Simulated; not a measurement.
**C2H6BGaO: trial inputs and their diagnosis**

Aim: try 3 inputs for C2H6BGaO as typed, read how each ends, and find what has to change.

Program: an electronic-structure code, Gaussian basis. Level of theory: the settings change from run to run. These are calculated values, not measurements.

## (1) The relaxed structure

The geometry comes from an earlier relaxation with PBE0-D4 in a triple-zeta def2 set; it is a stationary point, not always the lowest conformer.

SMILES `B[CH2][Ga]1[CH2][O]1`, 11 atoms, charge 0, spin multiplicity 1.

Atoms are counted from 1 here; the program's logs count them from 0.

Bond lengths: B1–C2 1.528 Å, B1–H6 1.197 Å, B1–H7 1.197 Å, C2–Ga3 2.018 Å, C2–H8 1.094 Å, C2–H9 1.094 Å, Ga3–C4 2.184 Å, Ga3–O5 2.375 Å, C4–O5 1.263 Å, C4–H10 1.102 Å, C4–H11 1.102 Å. Angles: C2–B1–H6 120.1°, C2–B1–H7 120.1°, H6–B1–H7 119.7°, B1–C2–Ga3 101.6°, B1–C2–H8 118.5°, B1–C2–H9 118.5°, Ga3–C2–H8 102.1°, Ga3–C2–H9 102.1°, H8–C2–H9 110.5°, C2–Ga3–C4 122.6°, C2–Ga3–O5 90.8°, C4–Ga3–O5 31.8°, Ga3–C4–O5 82.5°, Ga3–C4–H10 103.5°, Ga3–C4–H11 103.5°, O5–C4–H10 121.0°, O5–C4–H11 121.0°, H10–C4–H11 114.4° and more.

## (2) Try 1

The input, in.yaml:

```yaml
crystal:
  periodic: [false, false, false]
  atoms:
    - {symbol: B, position_ang: [-0.633127, 0.900918, 1.089288]}
    - {symbol: C, position_ang: [-0.367779, -0.548994, 1.491412]}
    - {symbol: Ga, position_ang: [0.433841, -1.299686, -0.201525]}
    - {symbol: C, position_ang: [0.725684, -0.094860, -1.999035]}
    - {symbol: O, position_ang: [0.219430, 0.808182, -1.275504]}
    - {symbol: H, position_ang: [-1.697879, 1.213677, 0.641810]}
    - {symbol: H, position_ang: [0.190328, 1.742553, 1.301870]}
    - {symbol: H, position_ang: [-1.223796, -1.210354, 1.653025]}
    - {symbol: H, position_ang: [0.416669, -0.751320, 2.226311]}
    - {symbol: H, position_ang: [0.122888, -0.617012, -2.759749]}
    - {symbol: H, position_ang: [1.813752, -0.143103, -2.167905]}
basis:
  gaussian: {orbitals: def2-TZVPP}
total_charge: -3
magnetization: {spin_polarized: true, initial_magnetization: 1}
hamiltonian: {xc: {name: r2SCAN50}, dispersion: d4}
output: {forces: true}
```

On the command line:

```bash
dft run in.yaml --threads 4 --pin off --events-out ev --progress --plain --max-ram 10444MiB
```

What it wrote, shortened:

```text
Functional definition: r2SCAN50
  name "r2SCAN50"
  cite "Bursch, Neugebauer, Ehlert & Grimme, J. Chem. Phys. 156, 134105 (2022) doi:10.1063/5.0086040"
  cite "Furness, Kaplan, Ning, Perdew & Sun, J. Phys. Chem. Lett. 11, 8208 (2020) doi:10.1021/acs.jpclett.0c02405"
  cite "Furness, Kaplan, Ning, Perdew & Sun, J. Phys. Chem. Lett. 11, 9248 (2020) doi:10.1021/acs.jpclett.0c03077"
  parent r2scan
[...]
1635 factors; their error is unknown
[...]
mean field -57254.18269094 eV, -2104.0524056131 hartree, gradient 3.9e-6 eV, S^2 1.771348; 10 other end points of the search recorded, 0 dependent functions left out
[...]
reference -57254.18270030 eV, -2104.0524059570 hartree; 33, 32 occupied and 223, 224 virtual orbitals, 1635 factors
Total energy: -57254.30738417 eV, -2104.0569880050 hartree
Atom 0 at    -0.633127     0.900918     1.089288 Å, force    -0.913333     0.746541     2.011195 eV/Å
Atom 1 at    -0.367779    -0.548994     1.491412 Å, force    -0.056170    -0.266968     0.378894 eV/Å
Atom 2 at     0.433841    -1.299686    -0.201525 Å, force     0.791697    -2.040392    -0.631525 eV/Å
Atom 3 at     0.725684    -0.094860    -1.999035 Å, force     0.611369    -1.783581    -0.315778 eV/Å
Atom 4 at     0.219430     0.808182    -1.275504 Å, force    -0.658160     2.141287     0.164385 eV/Å
Atom 5 at    -1.697879     1.213677     0.641810 Å, force     0.147033     0.158159    -0.323939 eV/Å
Atom 6 at     0.190328     1.742553     1.301870 Å, force     0.017984     0.122059    -0.369309 eV/Å
Atom 7 at    -1.223796    -1.210354     1.653025 Å, force     0.291471     0.359509     0.069477 eV/Å
Atom 8 at     0.416669    -0.751320     2.226311 Å, force    -0.403253     0.165919    -0.173739 eV/Å
Atom 9 at     0.122888    -0.617012    -2.759749 Å, force     0.106937     0.205059    -0.397516 eV/Å
Atom 10 at     1.813752    -0.143103    -2.167905 Å, force     0.064426     0.192407    -0.412144 eV/Å
Dipole moment:     0.829965    -1.066593    -1.520174 e Å
```

Wall time 42 s (4 threads of Intel Xeon 6975P-C, shared host); peak memory 1.6 GiB.

Diagnosis: The run converged, but a converged run isn't a right one. The charge is far from anything that the molecule holds. The typed spin has to follow the charge. It asks for charge -3; the species has 0. Its energy belongs to another ion. To mend it, type the charge that the molecule really has.

## (3) Try 2

The input, in.yaml:

```yaml
crystal:
  periodic: [false, false, false]
  atoms:
    - {symbol: B, position_ang: [-0.633127, 0.900918, 1.089288]}
    - {symbol: C, position_ang: [-0.367779, -0.548994, 1.491412]}
    - {symbol: Ga, position_ang: [0.433841, -1.299686, -0.201525]}
    - {symbol: C, position_ang: [0.725684, -0.094860, -1.999035]}
    - {symbol: O, position_ang: [0.219430, 0.808182, -1.275504]}
    - {symbol: H, position_ang: [-1.697879, 1.213677, 0.641810]}
    - {symbol: H, position_ang: [0.190328, 1.742553, 1.301870]}
    - {symbol: H, position_ang: [-1.223796, -1.210354, 1.653025]}
    - {symbol: H, position_ang: [0.416669, -0.751320, 2.226311]}
    - {symbol: H, position_ang: [0.122888, -0.617012, -2.759749]}
    - {symbol: H, position_ang: [1.813752, -0.143103, -2.167905]}
basis:
  gaussian: {orbitals: cc-pVTZ-PP}
hamiltonian: {xc: {name: B2PLYP}}
output: {forces: true}
```

The command is unchanged.

What it wrote:

```text
Functional definition: B2PLYP
  name "B2PLYP"
  cite "Grimme, J. Chem. Phys. 124, 034108 (2006) doi:10.1063/1.2148954"
  cite "Becke, Phys. Rev. A 38, 3098 (1988) doi:10.1103/PhysRevA.38.3098"
  cite "Lee, Yang & Parr, Phys. Rev. B 37, 785 (1988) doi:10.1103/PhysRevB.37.785"
  parameter a = 0.53
  parameter c = 0.27
  exchange = (1 - a)*b88_x + a*exact_x
  correlation = (1 - c)*lyp_c + c*(mp2_os + mp2_ss)
Error: <dir> the basis set cc-pVTZ-PP has no functions for B
```

Run time: 0.05 s. Hardware: 4 threads of Intel Xeon 6975P-C, shared host.

Diagnosis: Refused before any calculation. The basis set is misnamed or doesn't suit the job. Fix: name an orbital basis set that the library holds for every element here.

## (4) Try 3

The input, in.yaml:

```yaml
crystal:
  periodic: [false, false, false]
  atoms:
    - {symbol: B, position_ang: [-0.443189, 0.630643, 0.653573]}
    - {symbol: C, position_ang: [-0.257445, -0.384296, 0.894847]}
    - {symbol: Ga, position_ang: [0.303689, -0.779812, -0.120915]}
    - {symbol: C, position_ang: [0.435410, -0.056916, -1.199421]}
    - {symbol: O, position_ang: [0.131658, 0.565727, -0.892853]}
    - {symbol: H, position_ang: [-1.188515, 0.849574, 0.449267]}
    - {symbol: H, position_ang: [0.133229, 1.045532, 0.781122]}
    - {symbol: H, position_ang: [-0.734278, -0.847248, 0.991815]}
    - {symbol: H, position_ang: [0.291669, -0.525924, 1.335787]}
    - {symbol: H, position_ang: [0.086021, -0.370207, -1.931824]}
    - {symbol: H, position_ang: [1.269626, -0.085862, -1.517533]}
basis:
  gaussian: {orbitals: 6-31G}
magnetization: {spin_polarized: true, initial_magnetization: 0}
hamiltonian: {xc: {name: wB97X}}
```

The command is unchanged.

What it wrote, shortened:

```text
Functional definition: wB97X
  name "wB97X"
  cite "Chai & Head-Gordon, J. Chem. Phys. 128, 084106 (2008) doi:10.1063/1.2834918"
  cite "Becke, J. Chem. Phys. 107, 8554 (1997) doi:10.1063/1.475007"
[...]
  # The coefficients of nought are those of the uniform gas.
[...]
      + exact_x_lr(omega)
[...]
      + integral(e_c_pw_opposite_spin*poly(b97_u_opposite, 1, cos1, cos2, cos3, cos4))
904 factors; integrals over basis functions are off by at most 3.0e-4 eV
286 factors; integrals over basis functions are off by at most 2.3e-6 eV
[...]
mean field -57159.66552475 eV, -2100.5789638218 hartree, gradient 7.4e-5 eV, S^2 0.000000; 0 other end points of the search recorded, 0 dependent functions left out
reference -57159.66548461 eV, -2100.5789623467 hartree; 31, 31 occupied and 46, 46 virtual orbitals, 904 factors
Total energy: -57159.66548461 eV, -2100.5789623467 hartree
```

Wall time 2.6 s (4 threads of Intel Xeon 6975P-C, shared host); peak memory 0.42 GiB.

**Diagnosis.** The run converged, but a converged run isn't a right one. The geometry is squeezed well below its size. The shortest distance is 0.67 Å (C2–H8), against 1.09 Å in the relaxed molecule. Its energy is no property of the relaxed molecule. Fix: use the relaxed coordinates.

## (5) Summary

```
try                level      ended                                                    cause    time
  1  r2SCAN50/def2-TZVPP  converged  the charge is far from anything that the molecule holds    42 s
  2    B2PLYP/cc-pVTZ-PP    refused        the basis set is misnamed or doesn't suit the job  0.05 s
  3          wB97X/6-31G  converged             the geometry is squeezed well below its size   2.6 s
```

**Reading.** 2 converged, 1 refused. A refusal costs next to no computing time. The dangerous case is the input that converges on a wrong geometry, charge, spin, basis or grid: often only a look at the input shows it.

A small anion of this charge may not be bound in the gas phase; the finite basis can hold electrons that would leave.
